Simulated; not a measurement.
# ZnS: properties at the relaxed cell

Aim: for ZnS, compare with the cell as listed and compute the optical spectrum.

The COD entry's cell or inner coordinates are ideal or old and differ from later refinements, so a difference from it is no clean test against experiment.

Method: DFT PBE, scalar-relativistic, plane waves, PAW.

2 further runs of the same task are left out: 1 that didn't finish, 1 set aside as unsound or not needed.

### 1 Starting point

It takes space group P6_3mc (No. 186, hexagonal). The conventional cell has a = 3.847 Å, b = 3.847 Å, c = 18.873 Å, α = 90.00°, β = 90.00°, γ = 120.00°. Zn (site symmetry 3m) has 4 S at 2.36 Å as nearest neighbours. S (site symmetry 3m) has 4 Zn at 2.36 Å as nearest neighbours.

As a file:

```cif
data_structure
_symmetry_space_group_name_H-M 'P6_3mc'
_symmetry_Int_Tables_number 186
_cell_length_a 3.8470
_cell_length_b 3.8470
_cell_length_c 18.8731
_cell_angle_alpha 90.000
_cell_angle_beta 90.000
_cell_angle_gamma 120.000
_cell_volume 241.89
loop_
_atom_site_label
_atom_site_type_symbol
_atom_site_symmetry_multiplicity
_atom_site_Wyckoff_symbol
_atom_site_fract_x
_atom_site_fract_y
_atom_site_fract_z
_atom_site_occupancy
Zn1 Zn 2 a 0.00000 0.00000 0.00003 1
Zn2 Zn 2 b 0.33333 0.66667 0.16679 1
Zn3 Zn 2 b 0.66667 0.33333 0.33327 1
S1 S 2 a 0.00000 0.00000 0.12511 1
S2 S 2 b 0.33333 0.66667 0.29164 1
S3 S 2 b 0.66667 0.33333 0.45815 1
```

It is the result of an earlier relaxation at this level (volume 20.16 Å³/atom; gap on the mesh: 2.04 eV).

### 2 The cell as listed, for comparison

File input.yaml:

```yaml
crystal:
  lattice:
    - [3.812, 0.0, 0.0]
    - [-1.906, 3.3012888392, 0.0]
    - [0.0, 0.0, 18.68999]
  atoms:
    - { symbol: Zn, position: [0.0, 0.0, 0.0] }
    - { symbol: Zn, position: [0.0, 0.0, 0.5] }
    - { symbol: Zn, position: [0.3333333333, 0.6666666667, 0.16667] }
    - { symbol: Zn, position: [0.6666666667, 0.3333333333, 0.66667] }
    - { symbol: Zn, position: [0.6666666667, 0.3333333333, 0.33333] }
    - { symbol: Zn, position: [0.3333333333, 0.6666666667, 0.83333] }
    - { symbol: S, position: [0.0, 0.0, 0.125] }
    - { symbol: S, position: [0.0, 0.0, 0.625] }
    - { symbol: S, position: [0.3333333333, 0.6666666667, 0.29167] }
    - { symbol: S, position: [0.6666666667, 0.3333333333, 0.79167] }
    - { symbol: S, position: [0.6666666667, 0.3333333333, 0.45833] }
    - { symbol: S, position: [0.3333333333, 0.6666666667, 0.95833] }
basis:
  ecutwfc: 420
kpoints:
  mp_grid: { grid: [12, 12, 2] }
hamiltonian:
  xc: pbe
scf:
  occupations: { method: gaussian, width: 0.02 }
output:
  forces: true
  stress: true
  eigenvalues: true
  populations: true
```

The run is started by

```bash
dft run input.yaml --threads 2 --pin off --max-ram 5120MiB --backend cpu --events-out ev --progress --plain --runs-dir out
```

Log:

```text
Warning: RAYON_NUM_THREADS=2 ignored (pool sized by the plan → 2); use --threads N
Engine: dft, x86_64-unknown-linux-gnu
Pseudopotentials: kind: paw
Pseudopotential: Zn, paw, valence charge 12, recommended cutoff 420 eV (normal), Zn.paw
Pseudopotential: S, paw, valence charge 6, recommended cutoff 420 eV (normal), S.paw
Functional definition: PBE
  parameter kappa = 0.804
  parameter beta = 0.06672455060314922
  exchange = pbe_x(kappa = kappa, mu = beta*pi^2/3)
  correlation = pbe_c(beta = beta)
Crystal: 12 atoms, lattice volume = 235.204 Å³
Basis set: ecut = 420 eV, 4611 PW (Γ), exchange–correlation on 54×54×250 points (8 copies of the dense FFT grid, shifted against one another)
Bands: 66, of which v1, the nominal top of the filled ones, is band 54 counted from 1 (53 counted from 0)
Symmetry: 12 space group operations
Space group: P63mc (ITA 186), of the structure as read, at distance tolerance 6.2e-5 Å
k-points: 38 of 288
Non-local potential: Zn, projectors of the file, l = 0: 2, l = 1: 2, l = 2: 3, l = 3: 1
Non-local potential: S, projectors of the file, l = 0: 2, l = 1: 2, l = 2: 2
PAW form: soft (Blöchl's): semilocal exchange-correlation on the pseudo side does not see the compensation charge
PAW one-centre angular grid: Zn, 590 points (default); XC on 64 Gauss nodes
PAW one-centre angular grid: S, 110 points (default); XC on 64 Gauss nodes
Initial density: superposition of atomic densities (neutral atoms: chi_scale 0, normalization atom), corrected by the library's trained network
Initial wavefunctions: pseudopotential atomic-orbital guess
Functional: x = pbe(κ = 0.804, μ = 0.2195149727645171), c = pbe(β = 0.06672455060314922)
SCF iter   1: F=—  HF=-25336.349924 eV  |F-HF|=—  |Δ(HF+E_count)|=         —  Δρ=6.55e-4  dr2=2.08e-3  ethr=1.77e-3  ⟨swp⟩=8.9  Hψ=10719  notcnv=0  defer=13
preconditioner: auto → Resta (q_TF=auto, 2.396 Å⁻¹)  ε∞=6.6  [insulator: Δε(μ)=2.156 eV  Ē_g=10.661 eV  σ=0.020 eV  W_gap=1.00  n_scr=68 (ndim 8)  ℏωp=25.2 eV  f_vac=0.030  D(μ)=0.00/eV (n_scr^D=0)  ε∞_Penn≈6.6]
SCF iter   2: F=—  HF=-25336.351954 eV  |F-HF|=—  |Δ(HF+E_count)|=   2.03e-3  Δρ=5.08e-4  dr2=7.35e-4  ethr=1.93e-6  ⟨swp⟩=2.8  Hψ=5853  notcnv=0  defer=160
SCF iter   3: F=—  HF=-25336.352178 eV  |F-HF|=—  |Δ(HF+E_count)|=   2.24e-4  Δρ=3.84e-4  dr2=2.09e-4  ethr=6.81e-7  ⟨swp⟩=2.0  Hψ=4137  notcnv=0  defer=160
SCF iter   4: F=—  HF=-25336.352050 eV  |F-HF|=—  |Δ(HF+E_count)|=   1.28e-4  Δρ=8.31e-5  dr2=1.89e-5  ethr=1.93e-7  ⟨swp⟩=2.0  Hψ=4137  notcnv=0  defer=160
SCF iter   5: F=—  HF=-25336.351836 eV  |F-HF|=—  |Δ(HF+E_count)|=   2.14e-4  Δρ=3.17e-5  dr2=6.23e-6  ethr=1.75e-8  ⟨swp⟩=2.0  Hψ=3042  notcnv=0  defer=160
SCF iter   6: F=—  HF=-25336.351837 eV  |F-HF|=—  |Δ(HF+E_count)|=   1.00e-6  Δρ=1.08e-5  dr2=5.36e-7  ethr=5.77e-9  ⟨swp⟩=2.2  Hψ=3244  notcnv=0  defer=160
SCF iter   7: F=—  HF=-25336.351838 eV  |F-HF|=—  |Δ(HF+E_count)|=   2.91e-7  Δρ=9.85e-6  dr2=1.32e-7  ethr=4.96e-10  ⟨swp⟩=2.0  Hψ=4344  notcnv=0  defer=160
SCF iter   8: F=-25336.351838 eV  HF=-25336.351838 eV  |F-HF|=1.51e-8  |Δ(HF+E_count)|=   6.87e-8  Δρ=1.82e-6  dr2=7.97e-9  ethr=9.26e-11  ⟨swp⟩=10.4  Hψ=10912  notcnv=0
SCF 1 converged in 8 iterations: F = -25336.351838 eV  dr2 = 7.97e-9
SCF converged after 8 iterations
Free energy (F): -25336.351838 eV
Harris-Foulkes:  -25336.351838 eV  (|F-HF|=1.51e-8)
Internal energy: -25336.351838 eV  (E = F + TS)
E sigma→0 (E₀):  -25336.351838 eV
Fermi energy:    6.956552 eV
--- Per-component energies (eV) ---
  E_band       = 37.336390
  E_kinetic    = 1431.283280
  E_local      = -12226.440142  (includes V_loc(G=0)·N_el)
  E_nonlocal   = 3856.100996
  E_hartree    = 5113.889011
  E_xc         = -1407.160581
  E_vxc        = -838.332304  (∫ρ·V_xc dr)
  E_paw        = -14570.647422  (= ΣΔE_a)
  E_vpaw       = -2413.053239  (= ΣTr[D̂ρ^β])
  E_aug_tail   = -0.002223  (compensation charges beyond the density's cutoff)
  E_ewald      = -7533.374756
  E_smearing   = -0.000000  (= −TS)
  E_closure    = 0.000000  (closes the sum)
  Σ components = -25336.351838   (vs F -25336.351838, Δ=0.00e0)
--- Forces (eV/Å), atoms counted from 1 ---
  atom   1  Zn     0.00000000    -0.00000000    -0.00367459
  atom   2  Zn     0.00000000     0.00000000    -0.00367459
  atom   3  Zn     0.00000000     0.00000000     0.01298022
  atom   4  Zn    -0.00000000    -0.00000000     0.01298022
  atom   5  Zn     0.00000000     0.00000000     0.00241814
  atom   6  Zn     0.00000000    -0.00000000     0.00241814
  atom   7  S      0.00000000    -0.00000000     0.02456788
  atom   8  S      0.00000000     0.00000000     0.02456788
  atom   9  S      0.00000000    -0.00000000    -0.00656000
  atom  10  S      0.00000000     0.00000000    -0.00656000
  atom  11  S      0.00000000    -0.00000000    -0.02972592
  atom  12  S      0.00000000     0.00000000    -0.02972592
  max |Σ_I F_I| component: 1.15e-5 eV/Å
--- Stress (GPa, compression-positive) ---
        2.096078       0.000000      -0.000000
        0.000000       2.096078       0.000000
        0.000000       0.000000       2.156142
  P = ⅓ Tr σ = 2.1161 GPa (21.161 kbar)
--- Band table (eV; the first three rows and the last of 38) ---
  k-point 0: bands = ["-7.3203", "-7.1185", "-7.1103", "-6.6520", "-6.6435", "-6.3777", "-0.4887", "-0.4850", "-0.4820", "-0.4820", "-0.4775", "-0.4622", "-0.4622", "-0.4429", "-0.4429", "-0.4062", "-0.4062", "-0.3921", "-0.3921", "-0.3760", "-0.3760", "-0.3368", "-0.3289", "0.0037", "0.0037", "0.0072", "0.0072", "0.0223", "0.0223", "0.0275", "0.0275", "0.0465", "0.0465", "0.0564", "0.0564", "0.2225", "0.5363", "1.9597", "1.9691", "4.1651", "4.1823", "4.9911", "4.9911", "5.1848", "5.1848", "5.1971", "5.1971", "5.6235", "5.6235", "5.6345", "5.6345", "5.8520", "5.8754", "5.8754", "8.0376", "9.0851", "9.1337", "9.2096", "9.2413", "9.3748", "12.1555", "12.1966", "12.1966", "12.2459", "12.2989", "12.4254"]
  k-point 1: bands = ["-7.2666", "-7.2666", "-6.8915", "-6.8915", "-6.4530", "-6.4530", "-0.4873", "-0.4873", "-0.4749", "-0.4749", "-0.4749", "-0.4749", "-0.4458", "-0.4458", "-0.4244", "-0.4244", "-0.4244", "-0.4244", "-0.3814", "-0.3814", "-0.3814", "-0.3814", "-0.0902", "-0.0902", "0.0056", "0.0056", "0.0056", "0.0056", "0.0240", "0.0240", "0.0240", "0.0240", "0.0522", "0.0522", "0.0522", "0.0522", "1.0783", "1.0783", "3.0254", "3.0254", "5.0436", "5.0436", "5.0436", "5.0436", "5.2667", "5.2667", "5.4025", "5.4025", "5.4025", "5.4025", "5.8071", "5.8071", "5.8071", "5.8071", "8.5151", "8.5151", "9.1455", "9.1455", "9.4081", "9.4081", "12.1950", "12.1950", "12.2836", "12.2836", "12.2836", "12.2836"]
  k-point 2: bands = ["-7.2727", "-7.0746", "-7.0664", "-6.6181", "-6.6096", "-6.3510", "-0.4956", "-0.4908", "-0.4827", "-0.4754", "-0.4723", "-0.4515", "-0.4430", "-0.4322", "-0.4322", "-0.4078", "-0.3955", "-0.3932", "-0.3790", "-0.3738", "-0.3617", "-0.3272", "-0.3173", "-0.0051", "-0.0017", "0.0048", "0.0084", "0.0124", "0.0201", "0.0282", "0.0316", "0.0370", "0.0490", "0.0528", "0.0586", "0.2445", "0.6083", "1.9842", "1.9931", "4.0746", "4.0932", "4.6144", "4.8413", "4.8581", "4.8748", "5.0829", "5.0927", "5.3313", "5.3618", "5.4611", "5.5497", "5.5592", "5.7928", "5.8168", "8.4659", "9.3994", "9.4777", "9.5320", "9.5602", "9.7292", "11.7875", "11.8259", "12.0478", "12.3267", "12.4044", "12.4466"]
  k-point 37: bands = ["-6.1499", "-6.1499", "-6.1390", "-6.1390", "-6.1331", "-6.1331", "-0.4036", "-0.4036", "-0.3694", "-0.3694", "-0.3213", "-0.3213", "-0.2677", "-0.2677", "-0.2534", "-0.2534", "-0.2205", "-0.2205", "-0.0805", "-0.0805", "-0.0403", "-0.0403", "-0.0386", "-0.0386", "-0.0042", "-0.0042", "0.0219", "0.0219", "0.0305", "0.0305", "0.2831", "0.2831", "0.3210", "0.3210", "0.3375", "0.3375", "1.1474", "1.1474", "1.2005", "1.2005", "1.3758", "1.3758", "2.4826", "2.4826", "2.8491", "2.8491", "3.1883", "3.1883", "3.9691", "3.9691", "4.1699", "4.1699", "4.3172", "4.3172", "10.5413", "10.5413", "10.6277", "10.6277", "10.7412", "10.7412", "11.9359", "11.9359", "12.2741", "12.2741", "12.7297", "12.7297"]
--- Löwdin populations: 12 sites ---
  site symbol       q [e]
     0     Zn     10.7191
     1     Zn     10.7191
     2     Zn     10.7180
     3     Zn     10.7180
     4     Zn     10.7199
     5     Zn     10.7199
     6      S      7.0854
     7      S      7.0854
     8      S      7.0823
     9      S      7.0823
    10      S      7.0850
    11      S      7.0850
  spilling = 0.010932 (of n_electrons = 108.000000)
```

Run time: 60 s. Hardware: 2 threads of Intel Xeon at 2.50GHz (Skylake/Cascade Lake), shared host; peak memory 0.75 GiB.

Site by site:

```csv
atom,Löwdin electrons
Zn1,10.72
Zn2,10.72
Zn3,10.72
Zn4,10.72
Zn5,10.72
Zn6,10.72
S7,7.09
S8,7.09
S9,7.08
S10,7.08
S11,7.08
S12,7.08
```

The Löwdin counts miss 1.18 of the 108 electrons, which the atomic orbitals do not span, so they are no charges.

### 3 The same system, input altered

input.yaml, as its differences from that of step 2:

```diff
@@ -21,3 +21,3 @@
 kpoints:
-  mp_grid: { grid: [12, 12, 2] }
+  mp_grid: { grid: [1, 1, 1] }
 hamiltonian:
@@ -26,6 +26,6 @@
   occupations: { method: gaussian, width: 0.02 }
+  max_iter: 50
 output:
   forces: true
+  eigenvalues: true
   stress: true
-  eigenvalues: true
-  populations: true
```

The run is started by

```bash
dft run input.yaml --threads 2 --pin off --max-ram 5120MiB --backend cpu --events-out ev --progress --plain --runs-dir out
```

Log:

```text
Warning: RAYON_NUM_THREADS=2 ignored (pool sized by the plan → 2); use --threads N
[... 9 set-up lines as earlier in the session ...]
Crystal: 12 atoms, lattice volume = 235.204 Å³
Basis set: ecut = 420 eV, 4611 PW (Γ), exchange–correlation on 54×54×250 points (8 copies of the dense FFT grid, shifted against one another)
Bands: 66, of which v1, the nominal top of the filled ones, is band 54 counted from 1 (53 counted from 0)
[... 2 set-up lines as earlier in the session ...]
k-points: 1
[... 8 set-up lines as earlier in the session ...]
SCF iter   1: F=—  HF=-25302.103618 eV  |F-HF|=—  |Δ(HF+E_count)|=         —  Δρ=4.91e-2  dr2=6.39e0  ethr=1.77e-3  ⟨swp⟩=7.0  Hψ=288  notcnv=0  defer=3
preconditioner: auto → Resta (q_TF=auto, 2.396 Å⁻¹)  ε∞=7.4  [insulator: Δε(μ)=2.156 eV  Ē_g=9.977 eV  σ=0.020 eV  W_gap=1.00  n_scr=68 (ndim 8)  ℏωp=25.2 eV  f_vac=0.030  D(μ)=0.00/eV (n_scr^D=0)  ε∞_Penn≈7.4]
SCF iter   2: F=—  HF=-25300.485050 eV  |F-HF|=—  |Δ(HF+E_count)|=    1.62e0  Δρ=2.53e-2  dr2=1.62e0  ethr=1.77e-3  ⟨swp⟩=2.0  Hψ=131  notcnv=0  defer=6
SCF iter   3: F=—  HF=-25300.231482 eV  |F-HF|=—  |Δ(HF+E_count)|=   2.54e-1  Δρ=6.05e-3  dr2=7.17e-2  ethr=1.50e-3  ⟨swp⟩=3.0  Hψ=119  notcnv=0  defer=2
automatic band count: iteration 3 solves 62 bands in place of 66: the levels show a gap, and the empty bands left out lie too high to hold charge; the band table lists the bands solved (type scf.n_extra_bands for more)
SCF iter   4: F=—  HF=-25300.287003 eV  |F-HF|=—  |Δ(HF+E_count)|=   5.55e-2  Δρ=5.29e-3  dr2=3.52e-2  ethr=6.64e-5  ⟨swp⟩=2.0  Hψ=132  notcnv=0  defer=2
SCF iter   5: F=—  HF=-25300.265471 eV  |F-HF|=—  |Δ(HF+E_count)|=   2.15e-2  Δρ=6.84e-4  dr2=1.59e-3  ethr=3.26e-5  ⟨swp⟩=3.0  Hψ=117  notcnv=0  defer=2
SCF iter   6: F=—  HF=-25300.266948 eV  |F-HF|=—  |Δ(HF+E_count)|=   1.48e-3  Δρ=1.63e-4  dr2=6.16e-5  ethr=1.47e-6  ⟨swp⟩=2.0  Hψ=120  notcnv=0  defer=2
SCF iter   7: F=—  HF=-25300.266887 eV  |F-HF|=—  |Δ(HF+E_count)|=   6.08e-5  Δρ=6.00e-5  dr2=6.90e-6  ethr=5.70e-8  ⟨swp⟩=2.0  Hψ=114  notcnv=0  defer=2
SCF iter   8: F=—  HF=-25300.266895 eV  |F-HF|=—  |Δ(HF+E_count)|=   7.81e-6  Δρ=5.56e-5  dr2=4.41e-6  ethr=6.39e-9  ⟨swp⟩=2.0  Hψ=114  notcnv=0  defer=2
SCF iter   9: F=—  HF=-25300.266893 eV  |F-HF|=—  |Δ(HF+E_count)|=   2.12e-6  Δρ=1.08e-5  dr2=3.61e-7  ethr=4.08e-9  ⟨swp⟩=2.0  Hψ=108  notcnv=0  defer=2
SCF iter  10: F=-25300.266893 eV  HF=-25300.266893 eV  |F-HF|=4.69e-8  |Δ(HF+E_count)|=   5.34e-7  Δρ=3.31e-6  dr2=4.27e-8  ethr=9.26e-11  ⟨swp⟩=16.0  Hψ=308  notcnv=0
SCF 1 converged in 10 iterations: F = -25300.266893 eV  dr2 = 4.27e-8
SCF converged after 10 iterations
Free energy (F): -25300.266893 eV
Harris-Foulkes:  -25300.266893 eV  (|F-HF|=4.69e-8)
Internal energy: -25300.266893 eV  (E = F + TS)
E sigma→0 (E₀):  -25300.266893 eV
Fermi energy:    7.613177 eV
--- Per-component energies (eV) ---
  E_band       = 109.319095
  E_kinetic    = 1505.250283
  E_local      = -12309.955844  (includes V_loc(G=0)·N_el)
  E_nonlocal   = 3883.008398
  E_hartree    = 5171.040480
  E_xc         = -1414.780213
  E_vxc        = -848.199028  (∫ρ·V_xc dr)
  E_paw        = -14601.453002  (= ΣΔE_a)
  E_vpaw       = -2462.858989  (= ΣTr[D̂ρ^β])
  E_aug_tail   = -0.002239  (compensation charges beyond the density's cutoff)
  E_ewald      = -7533.374756
  E_smearing   = -0.000000  (= −TS)
  E_closure    = 0.000000  (closes the sum)
  Σ components = -25300.266893   (vs F -25300.266893, Δ=0.00e0)
--- Forces (eV/Å), atoms counted from 1 ---
  atom   1  Zn    -0.00000000     0.00000000     2.01406840
  atom   2  Zn    -0.00000000    -0.00000000     2.01406840
  atom   3  Zn    -0.00000000     0.00000000     2.03030086
  atom   4  Zn     0.00000000    -0.00000000     2.03030086
  atom   5  Zn     0.00000000    -0.00000000     2.01404481
  atom   6  Zn     0.00000000     0.00000000     2.01404481
  atom   7  S      0.00000000    -0.00000000    -2.04644824
  atom   8  S     -0.00000000    -0.00000000    -2.04644824
  atom   9  S     -0.00000000     0.00000000    -2.01729837
  atom  10  S      0.00000000    -0.00000000    -2.01729837
  atom  11  S     -0.00000000     0.00000000    -1.99486869
  atom  12  S     -0.00000000     0.00000000    -1.99486869
  max |Σ_I F_I| component: 4.02e-4 eV/Å
--- Stress (GPa, compression-positive) ---
       37.242248       0.000000       0.000000
        0.000000      37.242248      -0.000000
       -0.000000       0.000000      14.088064
  P = ⅓ Tr σ = 29.5242 GPa (295.242 kbar)
--- Band table (eV) ---
  k-point 0: bands = ["-6.4914", "-6.2669", "-6.2622", "-5.7484", "-5.7377", "-5.4357", "-0.4650", "-0.4624", "-0.4460", "-0.3998", "-0.3998", "-0.3806", "-0.3806", "-0.3585", "-0.3585", "-0.3186", "-0.3186", "-0.3137", "-0.3137", "-0.2940", "-0.2940", "-0.2880", "-0.2750", "-0.0224", "-0.0224", "-0.0179", "-0.0179", "-0.0105", "-0.0105", "-0.0081", "-0.0081", "0.0130", "0.0130", "0.0211", "0.0211", "0.2024", "0.9386", "2.3529", "2.3581", "4.7118", "4.7245", "5.7768", "5.7768", "5.9837", "5.9837", "5.9949", "5.9949", "6.4554", "6.4554", "6.4772", "6.4772", "6.5675", "6.7432", "6.7432", "8.4830", "9.4121", "9.5295", "9.5553", "9.7069", "9.7124", "12.4840", "12.4840"]
```

Wall time 3.5 s (2 threads of Intel Xeon at 2.50GHz (Skylake/Cascade Lake), shared host); peak memory 0.39 GiB.

### 4 Checking the result

This run ends as converged. It gives a pressure of 30 GPa and a largest force of 2.0 eV/Å, far from the sound run.

In the input, kpoints.mp_grid.grid is [1, 1, 1]. Band dispersion is ignored when only one k-point is used.

To undo it: set kpoints.mp_grid.grid to [12, 12, 2].

```csv
run,ending,energy change,pressure (GPa),gap (eV),force (eV/Å),cycles,time
step 2,converged,0,2.1,2.16,0.03,8,60 s
altered,converged,+3.01 eV/atom,29.5,1.74,2.05,10,3.5 s
```

Changing the k-point mesh moves the energy by +3.01 eV/atom, and the pressure goes from 2.1 to 29.5 GPa, the gap on the mesh goes from 2.16 to 1.74 eV and the largest force goes from 0.03 to 2.05 eV/Å. Sampling errors of the energy have no fixed sign. A gap read on a mesh depends on which points the mesh holds, and a coarse mesh shifts the density too. Cost: 10 SCF cycles against 8, 3.5 s against 60 s.

(Continued in part 2 of 2.)
